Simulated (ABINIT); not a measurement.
Input of an ABINIT 10.8.3 (patched build) run:

File run.abi:

```
# Pseudopotentials
pp_dirpath "./"
pseudos "Ta.LDA_PW-JTH.xml, O.LDA_PW-JTH.xml"

# Structure
acell 7.4839662185 7.4839662185 7.4839662185
rprim
     1.0000000000     0.0000000000     0.0000000000
     0.0000000000     1.0000000000     0.0000000000
     0.0000000000     0.0000000000     1.0000000000
ntypat 2
znucl 73 8
natom 4
typat 1 2 2 2
chkprim 0
chksymtnons 0
tolsym 1.0e-6
xred
            1/2            1/2            1/2
            1/2            0.0            1/2
            1/2            1/2            0.0
            0.0            1/2            1/2

# Plane-wave basis
ecut 23.0
pawecutdg 45.0
pawovlp -1
ecutsm 0.5

# k points
kptopt 1
ngkpt 5 5 5
nshiftk 1
shiftk 0.0 0.0 0.0

# Exchange and correlation
ixc 7

# Bands and occupations
nband 20
occopt 3
tsmear 0.05 eV

# SCF cycle
nstep 80
tolvrs 1.0e-10

# Output
iomode 3
prteig 0
prtebands 0
prtwf 0
prtden 0

# Relaxation
ionmov 2
optcell 2
ntime 50
tolmxf 2.0e-5
dilatmx 1.08
```

Potentials or basis: JTH PAW LDA v2.0.

The run is started by

```sh
$ abinit run.abi > log 2>&1
```

Task: Estimate the relaxed volume.

Result: 14.73 Å³/atom.

Task: Estimate the space group after relaxing (to 0.05 Å).

Result: Pm-3m (No. 221).

Task: What does it give for the band gap on the k mesh?

Result: None (metal or under the smearing width).

Final structure:
```yaml
crystal:
  lattice:
    - [3.89101, 0.00000, 0.00000]
    - [0.00000, 3.89101, 0.00000]
    - [0.00000, 0.00000, 3.89101]
  atoms:
    - { symbol: Ta, position: [0.50000, 0.50000, 0.50000] }
    - { symbol: O, position: [0.50000, 0.00000, 0.50000] }
    - { symbol: O, position: [0.50000, 0.50000, 0.00000] }
    - { symbol: O, position: [0.00000, 0.50000, 0.50000] }
```

Caveat: an odd number of electrons without spin polarisation forces a metal; a magnetic or distorted state may lie lower; the atomic spheres overlap. The run has no spin-orbit coupling, so splittings on Ta are missing.

The LDA cell relaxation behind this (4 atoms in its input) took 70 s of wall time on one thread of Arm Neoverse V2. The host was shared with other jobs, which can slow a run.
